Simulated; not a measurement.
# C2H7GeN: a spread of methods and bases, part 2 of 2

Gaussian basis; the settings change from run to run. The steps go on from the part before.

### 7 BLYP/def2-TZVP

This run has atoms shaken by 0.08 Å, density fitting with def2-universal-jkfit, D3(BJ) dispersion, high accuracy, the search for lower states set to off.

The input, in.yaml:

```yaml
crystal:
  periodic: [false, false, false]
  atoms:
    - {symbol: N, position_ang: [0.235060, 2.067389, 0.180240]}
    - {symbol: C, position_ang: [0.101397, 1.263985, 0.745712]}
    - {symbol: C, position_ang: [0.650636, -0.142764, 0.243688]}
    - {symbol: Ge, position_ang: [-0.802223, -1.169385, -0.416270]}
    - {symbol: H, position_ang: [1.145546, 2.171892, -0.810399]}
    - {symbol: H, position_ang: [-0.465503, 1.228959, 1.692216]}
    - {symbol: H, position_ang: [1.097043, -0.691062, 1.124962]}
    - {symbol: H, position_ang: [1.613339, -0.150769, -0.345241]}
    - {symbol: H, position_ang: [-1.931492, -1.281656, 0.393986]}
    - {symbol: H, position_ang: [-1.134632, -0.614070, -1.893421]}
    - {symbol: H, position_ang: [-0.438059, -2.613445, -0.886062]}
basis:
  gaussian: {orbitals: def2-TZVP, fitting: {mean_field: def2-universal-jkfit}}
hamiltonian: {xc: {name: BLYP}, dispersion: d3bj}
accuracy: high
scf: {lower_state_search: off}
output: {forces: true}
```

Started as:

```sh
$ dft run in.yaml --threads 4 --pin off --events-out ev --progress --plain --max-ram 10444MiB
```

What it wrote (excerpt; [...] marks lines left out):

```text
Functional definition: BLYP
  name "BLYP"
  cite "Becke, Phys. Rev. A 38, 3098 (1988) doi:10.1103/PhysRevA.38.3098"
  cite "Lee, Yang & Parr, Phys. Rev. B 37, 785 (1988) doi:10.1103/PhysRevB.37.785"
[...]
619 factors; integrals over basis functions are off by at most 7.1e-1 eV
[...]
mean field -60190.06375063 eV, -2211.9440445451 hartree, gradient 5.7e-8 eV, S^2 0.000000; 0 other end points of the search recorded, 0 dependent functions left out
[...]
reference -60190.06381590 eV, -2211.9440469438 hartree; 29, 29 occupied and 154, 154 virtual orbitals, 619 factors
Total energy: -60190.54748081 eV, -2211.9618213012 hartree
Atom 0 at     0.235060     2.067389     0.180240 Å, force     8.237575    38.639966   -26.587713 eV/Å
Atom 1 at     0.101397     1.263985     0.745712 Å, force    -3.997719   -36.384257    21.926788 eV/Å
Atom 2 at     0.650636    -0.142764     0.243688 Å, force     2.259573    -1.242705     2.910557 eV/Å
Atom 3 at    -0.802223    -1.169385    -0.416270 Å, force     1.731967    -0.892616    -4.242707 eV/Å
Atom 4 at     1.145546     2.171892    -0.810399 Å, force    -3.071393    -0.772550     2.674444 eV/Å
Atom 5 at    -0.465503     1.228959     1.692216 Å, force    -0.577514    -0.370801     0.463794 eV/Å
Atom 6 at     1.097043    -0.691062     1.124962 Å, force    -0.789126     0.112508    -0.097865 eV/Å
Atom 7 at     1.613339    -0.150769    -0.345241 Å, force    -1.213540     0.827281    -0.325874 eV/Å
Atom 8 at    -1.931492    -1.281656     0.393986 Å, force    -2.654805     0.030989     2.051607 eV/Å
Atom 9 at    -1.134632    -0.614070    -1.893421 Å, force    -0.135710     0.074117     0.839657 eV/Å
Atom 10 at    -0.438059    -2.613445    -0.886062 Å, force     0.210692    -0.021931     0.387312 eV/Å
Dipole moment:     0.229218    -0.120359     0.162015 e Å
Checks for a lower state left out: stability, starts, cluster_reference, orbital_swaps, neighbouring_geometries, increment
```

Wall time 2.5 s (4 threads of Arm Neoverse V1, shared host).

Largest force 47.622 eV/Å, dipole 1.47 D.

### 8 SVWN5/aug-pcseg-2

Options: a point charge of 0.50 e beside it, relativity set to none.

The input, in.yaml:

```yaml
crystal:
  periodic: [false, false, false]
  atoms:
    - {symbol: N, position_ang: [0.374317, 2.267434, 0.100144]}
    - {symbol: C, position_ang: [0.178766, 1.167917, 0.694542]}
    - {symbol: C, position_ang: [0.672133, -0.181935, 0.313482]}
    - {symbol: Ge, position_ang: [-0.768104, -1.242458, -0.527789]}
    - {symbol: H, position_ang: [0.972756, 2.135084, -0.718640]}
    - {symbol: H, position_ang: [-0.455157, 1.199657, 1.587613]}
    - {symbol: H, position_ang: [0.999933, -0.739661, 1.194958]}
    - {symbol: H, position_ang: [1.503744, -0.118464, -0.392543]}
    - {symbol: H, position_ang: [-1.982824, -1.295669, 0.412124]}
    - {symbol: H, position_ang: [-1.170958, -0.579685, -1.853424]}
    - {symbol: H, position_ang: [-0.259205, -2.669322, -0.789966]}
basis:
  gaussian: {orbitals: aug-pcseg-2, point_charges: [{charge: 0.50, position_ang: [6.430, 0.479, 0.454]}]}
hamiltonian: {xc: {name: SVWN5}, pseudopotentials: {relativity: none}}
output: {forces: true}
```

Same command.

What it wrote (excerpt; [...] marks lines left out):

```text
Functional definition: SVWN5
  name "SVWN5"
  cite "Dirac, Proc. Camb. Phil. Soc. 26, 376 (1930) doi:10.1017/S0305004100016108"
  cite "Slater, Phys. Rev. 81, 385 (1951) doi:10.1103/PhysRev.81.385"
  cite "Vosko, Wilk & Nusair, Can. J. Phys. 58, 1200 (1980) doi:10.1139/p80-159"
[...]
1452 factors; their error is unknown
[...]
mean field -60080.02869159 eV, -2207.9003307100 hartree, gradient 6.0e-5 eV, S^2 0.000000; 0 other end points of the search recorded, 0 dependent functions left out
[...]
reference -60080.02875813 eV, -2207.9003331552 hartree; 29, 29 occupied and 329, 329 virtual orbitals, 1452 factors
Total energy: -60080.02875813 eV, -2207.9003331552 hartree
Atom 0 at     0.374317     2.267434     0.100144 Å, force    -0.129562     0.170994     0.241829 eV/Å
Atom 1 at     0.178766     1.167917     0.694542 Å, force     0.179841    -0.486655    -0.228687 eV/Å
Atom 2 at     0.672133    -0.181935     0.313482 Å, force    -0.457322     0.352144     0.011730 eV/Å
Atom 3 at    -0.768104    -1.242458    -0.527789 Å, force     0.025769     0.060666     0.060075 eV/Å
Atom 4 at     0.972756     2.135084    -0.718640 Å, force     0.242407    -0.015908    -0.409634 eV/Å
Atom 5 at    -0.455157     1.199657     1.587613 Å, force    -0.215094    -0.016142     0.283776 eV/Å
Atom 6 at     0.999933    -0.739661     1.194958 Å, force     0.033537    -0.187889     0.244302 eV/Å
Atom 7 at     1.503744    -0.118464    -0.392543 Å, force     0.203862     0.042401    -0.256708 eV/Å
Atom 8 at    -1.982824    -1.295669     0.412124 Å, force     0.046640     0.023861     0.003981 eV/Å
Atom 9 at    -1.170958    -0.579685    -1.853424 Å, force     0.037194     0.021433     0.027991 eV/Å
Atom 10 at    -0.259205    -2.669322    -0.789966 Å, force     0.025895     0.023610     0.015894 eV/Å
Dipole moment:     0.055654    -0.537869    -0.038681 e Å
```

Run time: 4 s. Hardware: 4 threads of Arm Neoverse V1, shared host; peak memory 0.59 GiB.

Largest force 0.577 eV/Å, dipole 2.60 D.

### 9 B97M-V/def2-mTZVP

Options: a grid of angular degree 11, the search for lower states set to full.

Changes to in.yaml since step 8:

```diff
@@ -15,4 +15,4 @@
 basis:
-  gaussian: {orbitals: aug-pcseg-2, point_charges: [{charge: 0.50, position_ang: [6.430, 0.479, 0.454]}]}
-hamiltonian: {xc: {name: SVWN5}, pseudopotentials: {relativity: none}}
-output: {forces: true}
+  gaussian: {orbitals: def2-mTZVP, final_grid: {core_spheres: 5, valence_spheres: 4, degree: 11}}
+hamiltonian: {xc: {name: B97M-V}}
+scf: {lower_state_search: full}
```

Same command.

What it wrote (excerpt; [...] marks lines left out):

```text
Functional definition: B97M-V
  name "B97M-V"
  cite "Mardirossian & Head-Gordon, J. Chem. Phys. 142, 074111 (2015) doi:10.1063/1.4907719"
  cite "Becke, J. Chem. Phys. 107, 8554 (1997) doi:10.1063/1.475007"
  cite "Vydrov & Van Voorhis, J. Chem. Phys. 133, 244103 (2010) doi:10.1063/1.3521275"
  # Of w^i u^j: cxij and so on, Table III.
[...]
  gx(w, u) = cx00 + cx01*u + cx02*u^2 + (cx10 + cx11*u)*w
  gss(w, u) = css00 + css02*u^2 + css10*w + (css32*w^3 + css42*w^4)*u^2
  gos(w, u) = cos00 + cos01*u + cos03*u^3 + cos10*w + cos32*w^3*u^2
[...]
      + integral(e_c_pw_mod_opposite_spin*gos(b97_w_opposite, b97_u_opposite)) + vv10(b, c)
1157 factors; their error is unknown
[...]
mean field -60185.74141289 eV, -2211.7852015629 hartree, gradient 3.1e-5 eV, S^2 0.000000; 0 other end points of the search recorded, 0 dependent functions left out
reference -60185.74144998 eV, -2211.7852029260 hartree; 29, 29 occupied and 85, 85 virtual orbitals, 1157 factors
Total energy: -60185.74144998 eV, -2211.7852029260 hartree
```

Run time: 2.9 s. Hardware: 4 threads of Arm Neoverse V1, shared host.

### 10 wB97X/x2c-TZVPPall

Set apart from the defaults: atoms shaken by 0.15 Å, finite nuclei.

The input, in.yaml:

```yaml
crystal:
  periodic: [false, false, false]
  atoms:
    - {symbol: N, position_ang: [0.393120, 2.160564, -0.101529]}
    - {symbol: C, position_ang: [0.171146, 1.415572, 0.588916]}
    - {symbol: C, position_ang: [0.661561, 0.144719, 0.168431]}
    - {symbol: Ge, position_ang: [-0.799391, -1.297561, -0.463795]}
    - {symbol: H, position_ang: [1.189347, 2.002345, -0.665518]}
    - {symbol: H, position_ang: [-0.365990, 1.256761, 1.573257]}
    - {symbol: H, position_ang: [1.027249, -0.694267, 1.055958]}
    - {symbol: H, position_ang: [1.688660, -0.184522, -0.160543]}
    - {symbol: H, position_ang: [-2.210381, -1.182080, 0.386244]}
    - {symbol: H, position_ang: [-1.482922, -0.600828, -1.518463]}
    - {symbol: H, position_ang: [-0.469720, -2.492076, -0.657056]}
basis:
  gaussian: {orbitals: x2c-TZVPPall, nuclear_model: gaussian}
hamiltonian: {xc: {name: wB97X}}
```

Launched as before.

What it wrote (excerpt; [...] marks lines left out):

```text
Functional definition: wB97X
  name "wB97X"
  cite "Chai & Head-Gordon, J. Chem. Phys. 128, 084106 (2008) doi:10.1063/1.2834918"
  cite "Becke, J. Chem. Phys. 107, 8554 (1997) doi:10.1063/1.475007"
[...]
  # The coefficients of nought are those of the uniform gas.
[...]
      + exact_x_lr(omega)
[...]
      + integral(e_c_pw_opposite_spin*poly(b97_u_opposite, 1, cos1, cos2, cos3, cos4))
1336 factors; their error is unknown
322 factors; integrals over basis functions are off by at most 6.2e-6 eV
[...]
mean field -60785.37623872 eV, -2233.8213749650 hartree, gradient 2.6e-5 eV, S^2 0.000000; 0 other end points of the search recorded, 0 dependent functions left out
reference -60785.37620346 eV, -2233.8213736695 hartree; 29, 29 occupied and 210, 210 virtual orbitals, 1336 factors
Total energy: -60785.37620346 eV, -2233.8213736695 hartree
Relativity: scalar
```

It took 8.5 s on 4 threads of Arm Neoverse V1, shared host; peak memory 0.59 GiB.

### 11 The runs in one table

```
             level  charge  multiplicity               geometry  functions  energy (eV)   time
       BLYP/6-31G*       0             3                relaxed         94   -60183.210  3.2 s
       RPBE/6-31G*       0             1                relaxed         94   -60185.316  2.2 s
 HSE06/aug-cc-pVDZ       0             1                relaxed        168   -60183.614   13 s
      BHLYP/6-31G*       0             1                relaxed         94   -60185.005  1.4 s
     r2SCAN/6-31G*       0             1                relaxed         94   -60184.798  2.1 s
    BLYP/def2-TZVP       0             1                 shaken        183   -60190.547  2.5 s
 SVWN5/aug-pcseg-2       0             1  relaxed, point charge        358   -60080.029    4 s
 B97M-V/def2-mTZVP       0             1                relaxed        114   -60185.741  2.9 s
wB97X/x2c-TZVPPall       0             1                 shaken        239   -60785.376  8.5 s
```

### 12 Outcome

This closing draws on all 2 parts.

| quantity | value |
| --- | --- |
| runs | 9 |
| quickest | BHLYP/6-31G*, 1.4 s |
| slowest | HSE06/aug-cc-pVDZ, 13 s |
| spread of total energies, same state and geometry | 2.1 eV |
| dipole, same state and geometry | 2.33 to 2.59 D |

**Reading.** Run time spans a factor of 10, from BHLYP/6-31G* to HSE06/aug-cc-pVDZ. The jobs differ in tasks and options as well as level. At the PBE0-D4/def2-TZVP geometry and in the same state, the sound runs without point charges leave forces up to 1.74 eV/Å (RPBE/6-31G*), against 47.6 eV/Å where the atoms were moved. At that geometry and state the dipole changes by 11 % between the lowest and highest value.
